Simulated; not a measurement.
# GaH3 (triplet): CAM-B3LYP, wB97M-V, B2PLYP, RPA-PBE over vertical spin and charge gaps and displaced geometries, cc-pVTZ

Aim: run GaH3 (triplet) with these functionals over vertical spin and charge gaps and displaced geometries, and hold them against the top wave-function level at the same points.

Computed with an electronic-structure code, Gaussian basis. Level: cc-pVTZ, all electrons in the functionals, frozen cores in the correlation of double hybrids and RPA.

Plan: CAM-B3LYP, wB97M-V, B2PLYP, RPA-PBE, at charge 0, triplet; charge 0, singlet; charge 0, quintet; charge 1, doublet; charge 1, quartet; displaced geometry v1; displaced geometry v2 (not every functional at every point).

23 further runs of the same task are left out: 8 for a known fault of the program, 6 that didn't finish, 9 set aside as unsound or not needed. Runs told in other sessions of the task aren't counted.

### Step 1. What is computed

The geometry is a PBE0/def2-TZVP stationary point (not a proven minimum). No spin-orbit coupling is included. The filled d shell of Ga may be among the frozen orbitals whatever the setting's name suggests.

4 atoms, charge 0, spin multiplicity 3.

Atoms are counted from 1 here; the program's logs count them from 0.

Bond lengths: Ga1–H2 1.585 Å, Ga1–H3 1.955 Å, Ga1–H4 1.955 Å, H3–H4 0.811 Å. Angles: H2–Ga1–H3 100.5°, H2–Ga1–H4 100.5°, H3–Ga1–H4 23.9°, Ga1–H3–H4 78.0°, Ga1–H4–H3 78.0°.

No dispersion term is added; wB97M-V holds VV10 nonlocal correlation.

The geometry shown and the zero of energy belong to the point charge 0, triplet. The yardstick, UCCSDT(Q), and other wave-function levels (R restricted, U unrestricted, valence and pair active spaces) come from earlier runs.

### Step 2. CAM-B3LYP, charge 0, triplet

in.yaml reads:

```yaml
crystal:
  periodic: [false, false, false]
  atoms:
    - {symbol: Ga, position_ang: [0.000000, 0.027726, -0.045695]}
    - {symbol: H, position_ang: [0.000000, -1.477599, -0.541473]}
    - {symbol: H, position_ang: [0.405418, -0.220158, 1.851181]}
    - {symbol: H, position_ang: [-0.405418, -0.220158, 1.851181]}
basis:
  gaussian: {orbitals: cc-pVTZ}
magnetization: {spin_polarized: true, initial_magnetization: 2}
hamiltonian: {xc: {name: CAM-B3LYP}}
```

Command:

```
$ dft run in.yaml --threads 1 --pin off --events-out ev --progress --plain --max-ram 2393MiB
```

Standard output, cut to the lines that bear on the results:

```text
Functional definition: CAM-B3LYP
  name "CAM-B3LYP"
  cite "Yanai, Tew & Handy, Chem. Phys. Lett. 393, 51 (2004) doi:10.1016/j.cplett.2004.06.011"
  cite "Iikura, Tsuneda, Yanai & Hirao, J. Chem. Phys. 115, 3540 (2001) doi:10.1063/1.1383587"
  cite "Becke, Phys. Rev. A 38, 3098 (1988) doi:10.1103/PhysRevA.38.3098"
  cite "Lee, Yang & Parr, Phys. Rev. B 37, 785 (1988) doi:10.1103/PhysRevB.37.785"
  cite "Vosko, Wilk & Nusair, Can. J. Phys. 58, 1200 (1980) doi:10.1139/p80-159"
[...]
  # Exact exchange under (alpha + beta erf(omega r))/r, Becke's under what is left of 1/r.
[...]
572 factors; their error is unknown
149 factors; integrals over basis functions are off by at most 1.6e-5 eV
[...]
mean field -52427.32906480 eV, -1926.6688066114 hartree, gradient 2.9e-5 eV, S^2 2.004800; 0 other end points of the search recorded, 0 dependent functions left out
reference -52427.32916422 eV, -1926.6688102650 hartree; 18, 16 occupied and 67, 69 virtual orbitals, 572 factors
Total energy: -52427.32916422 eV, -1926.6688102650 hartree
```

Run time: 1.6 s. Hardware: 1 thread of Intel Xeon Platinum 8488C, shared host.

From the report: ⟨S²⟩ of the determinant 2.005 (pure triplet: 2.00).

### Step 3. CAM-B3LYP, charge 0, quintet

in.yaml: that of step 2 with these lines changed.

```diff
@@ -9,3 +9,3 @@
   gaussian: {orbitals: cc-pVTZ}
-magnetization: {spin_polarized: true, initial_magnetization: 2}
+magnetization: {spin_polarized: true, initial_magnetization: 4}
 hamiltonian: {xc: {name: CAM-B3LYP}}
```

Same command.

Standard output, cut to the lines that bear on the results:

```text
Functional definition: CAM-B3LYP
  name "CAM-B3LYP"
  cite "Yanai, Tew & Handy, Chem. Phys. Lett. 393, 51 (2004) doi:10.1016/j.cplett.2004.06.011"
  cite "Iikura, Tsuneda, Yanai & Hirao, J. Chem. Phys. 115, 3540 (2001) doi:10.1063/1.1383587"
  cite "Becke, Phys. Rev. A 38, 3098 (1988) doi:10.1103/PhysRevA.38.3098"
  cite "Lee, Yang & Parr, Phys. Rev. B 37, 785 (1988) doi:10.1103/PhysRevB.37.785"
[...]
  # Exact exchange under (alpha + beta erf(omega r))/r, Becke's under what is left of 1/r.
[...]
572 factors; their error is unknown
149 factors; integrals over basis functions are off by at most 1.6e-5 eV
[...]
mean field -52419.72644183 eV, -1926.3894153706 hartree, gradient 7.5e-5 eV, S^2 6.002387; 0 other end points of the search recorded, 0 dependent functions left out
reference -52419.72654397 eV, -1926.3894191239 hartree; 19, 15 occupied and 66, 70 virtual orbitals, 572 factors
Total energy: -52419.72654397 eV, -1926.3894191239 hartree
```

Wall time 1.7 s (1 thread of Intel Xeon Platinum 8488C, shared host).

From the report: ⟨S²⟩ of the determinant 6.002 (pure quintet: 6.00).

From charge 0, triplet: +733.5 kJ/mol.

### Step 4. CAM-B3LYP, charge 1, quartet

in.yaml: that of step 3 with these lines changed.

```diff
@@ -9,3 +9,4 @@
   gaussian: {orbitals: cc-pVTZ}
-magnetization: {spin_polarized: true, initial_magnetization: 4}
+total_charge: 1
+magnetization: {spin_polarized: true, initial_magnetization: 3}
 hamiltonian: {xc: {name: CAM-B3LYP}}
```

Same command.

Standard output, cut to the lines that bear on the results:

```text
Functional definition: CAM-B3LYP
  name "CAM-B3LYP"
  cite "Yanai, Tew & Handy, Chem. Phys. Lett. 393, 51 (2004) doi:10.1016/j.cplett.2004.06.011"
  cite "Iikura, Tsuneda, Yanai & Hirao, J. Chem. Phys. 115, 3540 (2001) doi:10.1063/1.1383587"
  cite "Becke, Phys. Rev. A 38, 3098 (1988) doi:10.1103/PhysRevA.38.3098"
  cite "Lee, Yang & Parr, Phys. Rev. B 37, 785 (1988) doi:10.1103/PhysRevB.37.785"
[...]
  # Exact exchange under (alpha + beta erf(omega r))/r, Becke's under what is left of 1/r.
[...]
572 factors; their error is unknown
149 factors; integrals over basis functions are off by at most 1.6e-5 eV
[...]
mean field -52414.67453544 eV, -1926.2037612348 hartree, gradient 1.4e-5 eV, S^2 3.752676; 0 other end points of the search recorded, 0 dependent functions left out
reference -52414.67463522 eV, -1926.2037649019 hartree; 18, 15 occupied and 67, 70 virtual orbitals, 572 factors
Total energy: -52414.67463522 eV, -1926.2037649019 hartree
```

It took 1.5 s on 1 thread of Intel Xeon Platinum 8488C, shared host.

From the report: ⟨S²⟩ of the determinant 3.753 (pure quartet: 3.75).

From charge 0, triplet: +1221.0 kJ/mol.

### Step 5. wB97M-V, charge 0, triplet

in.yaml: that of step 4 with these lines changed.

```diff
@@ -9,4 +9,4 @@
   gaussian: {orbitals: cc-pVTZ}
-total_charge: 1
-magnetization: {spin_polarized: true, initial_magnetization: 3}
-hamiltonian: {xc: {name: CAM-B3LYP}}
+magnetization: {spin_polarized: true, initial_magnetization: 2}
+hamiltonian: {xc: {name: wB97M-V}}
+output: {orbitals: {seedname: orbitals}}
```

Same command.

Standard output, cut to the lines that bear on the results:

```text
Functional definition: wB97M-V
  name "wB97M-V"
  cite "Mardirossian & Head-Gordon, J. Chem. Phys. 144, 214110 (2016) doi:10.1063/1.4952647"
  cite "Becke, J. Chem. Phys. 107, 8554 (1997) doi:10.1063/1.475007"
  cite "Vydrov & Van Voorhis, J. Chem. Phys. 133, 244103 (2010) doi:10.1063/1.3521275"
  # Of w^i u^j: cxij and so on, Table III.
[...]
  gx(w, u) = 1 - cx + cx01*u + cx10*w
[...]
      + integral(e_c_pw_mod_opposite_spin*gos(b97_w_opposite, b97_u_opposite)) + vv10(b, c)
560 factors; their error is unknown
145 factors; integrals over basis functions are off by at most 7.1e-6 eV
[...]
mean field -52420.92660749 eV, -1926.4335206451 hartree, gradient 4.8e-5 eV, S^2 2.003379; 0 other end points of the search recorded, 0 dependent functions left out
reference -52420.92664524 eV, -1926.4335220325 hartree; 18, 16 occupied and 67, 69 virtual orbitals, 560 factors
Total energy: -52420.92664524 eV, -1926.4335220325 hartree
```

Wall time 4.8 s (1 thread of Intel Xeon Platinum 8488C, shared host).

From the report: ⟨S²⟩ of the determinant 2.003 (pure triplet: 2.00).

### Step 6. wB97M-V, charge 0, singlet

in.yaml: that of step 5 with these lines changed.

```diff
@@ -9,4 +9,4 @@
   gaussian: {orbitals: cc-pVTZ}
-magnetization: {spin_polarized: true, initial_magnetization: 2}
+magnetization: {spin_polarized: true, initial_magnetization: 0}
 hamiltonian: {xc: {name: wB97M-V}}
-output: {orbitals: {seedname: orbitals}}
+output: {forces: true, orbitals: {seedname: orbitals}}
```

Launched as before.

Standard output, cut to the lines that bear on the results:

```text
Functional definition: wB97M-V
  name "wB97M-V"
  cite "Mardirossian & Head-Gordon, J. Chem. Phys. 144, 214110 (2016) doi:10.1063/1.4952647"
  cite "Becke, J. Chem. Phys. 107, 8554 (1997) doi:10.1063/1.475007"
  cite "Vydrov & Van Voorhis, J. Chem. Phys. 133, 244103 (2010) doi:10.1063/1.3521275"
  # Of w^i u^j: cxij and so on, Table III.
[...]
  gx(w, u) = 1 - cx + cx01*u + cx10*w
[...]
Total energy: -52422.05844626 eV, -1926.4751149526 hartree
Atom 0 at     0.000000     0.027726    -0.045695 Å, force    -0.000000     1.795547    -2.350268 eV/Å
Atom 1 at     0.000000    -1.477599    -0.541473 Å, force     0.000000    -0.999566     0.343323 eV/Å
Atom 2 at     0.405418    -0.220158     1.851181 Å, force    -2.009113    -0.397991     1.003473 eV/Å
Atom 3 at    -0.405418    -0.220158     1.851181 Å, force     2.009113    -0.397991     1.003473 eV/Å
Dipole moment:    -0.000000    -0.099319     0.415937 e Å
```

It took 12 s on 1 thread of Intel Xeon Platinum 8488C, shared host; peak memory 0.3 GiB.

From the report: ⟨S²⟩ of the determinant 0.000 (pure singlet: 0.00).

From charge 0, triplet: -109.2 kJ/mol.

### Step 7. wB97M-V, charge 0, quintet

in.yaml: that of step 6 with these lines changed.

```diff
@@ -9,4 +9,4 @@
   gaussian: {orbitals: cc-pVTZ}
-magnetization: {spin_polarized: true, initial_magnetization: 0}
+magnetization: {spin_polarized: true, initial_magnetization: 4}
 hamiltonian: {xc: {name: wB97M-V}}
-output: {forces: true, orbitals: {seedname: orbitals}}
+output: {orbitals: {seedname: orbitals}}
```

Same command.

Standard output, cut to the lines that bear on the results:

```text
Functional definition: wB97M-V
  name "wB97M-V"
  cite "Mardirossian & Head-Gordon, J. Chem. Phys. 144, 214110 (2016) doi:10.1063/1.4952647"
  cite "Becke, J. Chem. Phys. 107, 8554 (1997) doi:10.1063/1.475007"
  cite "Vydrov & Van Voorhis, J. Chem. Phys. 133, 244103 (2010) doi:10.1063/1.3521275"
  # Of w^i u^j: cxij and so on, Table III.
[...]
  gx(w, u) = 1 - cx + cx01*u + cx10*w
[...]
      + integral(e_c_pw_mod_opposite_spin*gos(b97_w_opposite, b97_u_opposite)) + vv10(b, c)
560 factors; their error is unknown
145 factors; integrals over basis functions are off by at most 7.1e-6 eV
[...]
mean field -52413.34176852 eV, -1926.1547829539 hartree, gradient 7.8e-5 eV, S^2 6.001880; 0 other end points of the search recorded, 0 dependent functions left out
reference -52413.34180617 eV, -1926.1547843377 hartree; 19, 15 occupied and 66, 70 virtual orbitals, 560 factors
Total energy: -52413.34180617 eV, -1926.1547843377 hartree
```

Wall time 4.6 s (1 thread of Intel Xeon Platinum 8488C, shared host).

From the report: ⟨S²⟩ of the determinant 6.002 (pure quintet: 6.00).

From charge 0, triplet: +731.8 kJ/mol.

### Step 8. wB97M-V, charge 1, doublet

in.yaml: that of step 7 with these lines changed.

```diff
@@ -9,4 +9,5 @@
   gaussian: {orbitals: cc-pVTZ}
-magnetization: {spin_polarized: true, initial_magnetization: 4}
+total_charge: 1
+magnetization: {spin_polarized: true, initial_magnetization: 1}
 hamiltonian: {xc: {name: wB97M-V}}
-output: {orbitals: {seedname: orbitals}}
+output: {forces: true, orbitals: {seedname: orbitals}}
```

The command is unchanged.

Standard output:

```text
Functional definition: wB97M-V
  name "wB97M-V"
  cite "Mardirossian & Head-Gordon, J. Chem. Phys. 144, 214110 (2016) doi:10.1063/1.4952647"
  cite "Becke, J. Chem. Phys. 107, 8554 (1997) doi:10.1063/1.475007"
  cite "Vydrov & Van Voorhis, J. Chem. Phys. 133, 244103 (2010) doi:10.1063/1.3521275"
  # Of w^i u^j: cxij and so on, Table III.
  parameter omega = 0.3/bohr
  parameter cx = 0.15
  parameter cx01 = 1.007
  parameter cx10 = 0.259
  parameter css00 = 0.443
  parameter css04 = -1.437
  parameter css10 = -4.535
  parameter css20 = -3.390
  parameter css43 = 4.278
  parameter cos00 = 1.000
  parameter cos10 = 1.358
  parameter cos20 = 2.924
  parameter cos21 = -8.812
  parameter cos60 = -1.390
  parameter cos61 = 9.142
  parameter b = 6.0
  parameter c = 0.01
  gx(w, u) = 1 - cx + cx01*u + cx10*w
  gss(w, u) = css00 + css04*u^4 + css10*w + css20*w^2 + css43*w^4*u^3
  gos(w, u) = cos00 + cos10*w + (cos20 + cos21*u)*w^2 + (cos60 + cos61*u)*w^6
  exchange = spin_sum(e_x_unif_sr(omega)*gx(b97_w, b97_u_x)) + cx*exact_x_sr(omega) + exact_x_lr(omega)
  correlation = spin_sum(e_c_pw_mod_same_spin*gss(b97_w, b97_u_same))
      + integral(e_c_pw_mod_opposite_spin*gos(b97_w_opposite, b97_u_opposite)) + vv10(b, c)
560 factors; their error is unknown
145 factors; integrals over basis functions are off by at most 7.1e-6 eV
mean field evaluation 1: about -52413.6019 eV, gradient 9.0e0 eV
mean field evaluation 2: about -52414.1191 eV, gradient 4.4e0 eV
mean field evaluation 4: about -52414.1991 eV, gradient 3.5e-1 eV
mean field evaluation 8: about -52414.3179 eV, gradient 1.6e-1 eV
mean field evaluation 16: about -52414.3180 eV, gradient 4.1e-5 eV
mean field -52414.31797982 eV, -1926.1906580578 hartree, gradient 4.1e-5 eV, S^2 0.756179; 0 other end points of the search recorded, 0 dependent functions left out
the calculation of the forces begins
reference -52414.31802204 eV, -1926.1906596091 hartree; 17, 16 occupied and 68, 69 virtual orbitals, 560 factors
Total energy: -52414.31802204 eV, -1926.1906596091 hartree
Atom 0 at     0.000000     0.027726    -0.045695 Å, force    -0.000000     0.259388    -1.446627 eV/Å
Atom 1 at     0.000000    -1.477599    -0.541473 Å, force     0.000000    -0.053848     0.003661 eV/Å
Atom 2 at     0.405418    -0.220158     1.851181 Å, force    -1.567802    -0.102770     0.721483 eV/Å
Atom 3 at    -0.405418    -0.220158     1.851181 Å, force     1.567802    -0.102770     0.721483 eV/Å
Dipole moment:    -0.000000    -0.038656     0.373620 e Å
```

Run time: 5.5 s. Hardware: 1 thread of Intel Xeon Platinum 8488C, shared host.

From the report: ⟨S²⟩ of the determinant 0.756 (pure doublet: 0.75).

From charge 0, triplet: +637.6 kJ/mol.

### Step 9. wB97M-V, charge 1, quartet

in.yaml: that of step 8 with these lines changed.

```diff
@@ -10,4 +10,4 @@
 total_charge: 1
-magnetization: {spin_polarized: true, initial_magnetization: 1}
+magnetization: {spin_polarized: true, initial_magnetization: 3}
 hamiltonian: {xc: {name: wB97M-V}}
-output: {forces: true, orbitals: {seedname: orbitals}}
+output: {orbitals: {seedname: orbitals}}
```

Launched as before.

Standard output, cut to the lines that bear on the results:

```text
Functional definition: wB97M-V
  name "wB97M-V"
  cite "Mardirossian & Head-Gordon, J. Chem. Phys. 144, 214110 (2016) doi:10.1063/1.4952647"
  cite "Becke, J. Chem. Phys. 107, 8554 (1997) doi:10.1063/1.475007"
  cite "Vydrov & Van Voorhis, J. Chem. Phys. 133, 244103 (2010) doi:10.1063/1.3521275"
  # Of w^i u^j: cxij and so on, Table III.
[...]
  gx(w, u) = 1 - cx + cx01*u + cx10*w
[...]
      + integral(e_c_pw_mod_opposite_spin*gos(b97_w_opposite, b97_u_opposite)) + vv10(b, c)
560 factors; their error is unknown
145 factors; integrals over basis functions are off by at most 7.1e-6 eV
[...]
mean field -52408.30469596 eV, -1925.9696739517 hartree, gradient 1.4e-5 eV, S^2 3.751894; 0 other end points of the search recorded, 0 dependent functions left out
reference -52408.30473581 eV, -1925.9696754163 hartree; 18, 15 occupied and 67, 70 virtual orbitals, 560 factors
Total energy: -52408.30473581 eV, -1925.9696754163 hartree
```

Run time: 4.9 s. Hardware: 1 thread of Intel Xeon Platinum 8488C, shared host.

From the report: ⟨S²⟩ of the determinant 3.752 (pure quartet: 3.75).

From charge 0, triplet: +1217.8 kJ/mol.

(Part 1 of 3 ends here.)
